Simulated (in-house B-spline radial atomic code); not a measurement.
**Lu: ionisation energy by several methods**

How far do functionals differ on the ionisation energy of Lu? Each run solves Lu and then the next ion ([Xe] 4f14 6s2).

The numbers are computed with in-house B-spline radial atomic code version 1 (scalar-relativistic (X2C), several functionals, spin-polarised, exact exchange averaged over the configuration; spherical all-electron atom at the radial basis limit), except any that are marked as measured or tabulated.

## (1) What is computed

- element: lutetium (Z = 71)
- charge: 0
- electrons: 71
- configuration: [Xe] 4f14 5d1 6s2
- nucleus: Fermi, rms radius 5.370 fm

Outer shells as boxes (Hund's rule):

[Xe] 4f14 5d1 6s2
```
[Xe] core
4f [↑↓][↑↓][↑↓][↑↓][↑↓][↑↓][↑↓]
5d [↑ ][  ][  ][  ][  ]
6s [↑↓]
```

Where spins are not typed, each open shell is filled with up spins first.

## (2) r2SCAN0

Input settings:

```ini
Z = 71
electrons = 71.0
configuration = [Xe] 4f14 5d1 6s2
hamiltonian = x2c
method = r2scan0
spin_polarised = True
nucleus = fermi
rms_radius = 5.37
mass_number = 175
atomic_mass = 174.940777211
speed_of_light = 137.035999084
exact_exchange = averaged over the configuration
```

Command:

```console
python run_scf.py task.json out
```

The settings of every run stand in task.json; they run in order.

## (3) M06-2X

Settings: those of step 2 with these lines changed.

```diff
@@ -4,3 +4,3 @@
 hamiltonian = x2c
-method = r2scan0
+method = m062x
 spin_polarised = True
```

## (4) BHandHLYP

Settings: those of step 3 with these lines changed.

```diff
@@ -4,3 +4,3 @@
 hamiltonian = x2c
-method = m062x
+method = bhandhlyp
 spin_polarised = True
```

## (5) B3LYP

Settings: those of step 4 with these lines changed.

```diff
@@ -4,3 +4,3 @@
 hamiltonian = x2c
-method = bhandhlyp
+method = b3lyp
 spin_polarised = True
```

## (6) LC-ωPBE

Settings: those of step 5 with these lines changed.

```diff
@@ -4,3 +4,3 @@
 hamiltonian = x2c
-method = b3lyp
+method = lc_wpbe
 spin_polarised = True
```

Before running: The tabulated ionisation energy is 5.42587 ± 1.2e-05 eV (measured; NIST Atomic Spectra Database). What does each method give, and which comes nearest?

As calculated:

| method | rung | total energy (hartree) | ΔSCF (eV) | −ε highest (eV) | ΔSCF less tabulated (eV) |
| --- | --- | --- | --- | --- | --- |
| r2SCAN0 | global hybrid | -14563.3862 | 5.267 | 2.883 (5d up) | -0.159 |
| M06-2X | global hybrid | -14564.9719 | 5.205 | 3.932 (5d up) | -0.221 |
| BHandHLYP | global hybrid | -14563.3256 | 5.104 | 3.654 (5d up) | -0.322 |
| B3LYP | global hybrid | -14563.8542 | 5.341 | 2.656 (5d up) | -0.085 |
| LC-ωPBE | range-separated hybrid | -14563.3173 | 5.167 | 5.199 (5d up) | -0.259 |

What this shows: The tabulated ionisation energy is 5.42587 ± 1.2e-05 eV (measured; NIST Atomic Spectra Database). B3LYP comes nearest (-0.085 eV) and BHandHLYP is farthest (-0.322 eV, 5.9 %). Relativistic terms that these runs lack can be as large as the gaps between close methods, so the nearest may be so by luck. Spin-orbit coupling is left out. Open shells are averaged (over orientations, and over spins where the run is restricted), while tables refer to the lowest levels.

**Sources of the measured values.**

NIST Atomic Spectra Database reports: ionisation energy of Lu 5.42587 eV.

Timing: 5 timed runs behind this took 1.5 to 11 s of wall time each (median 2 s), on one thread (processor not recorded).
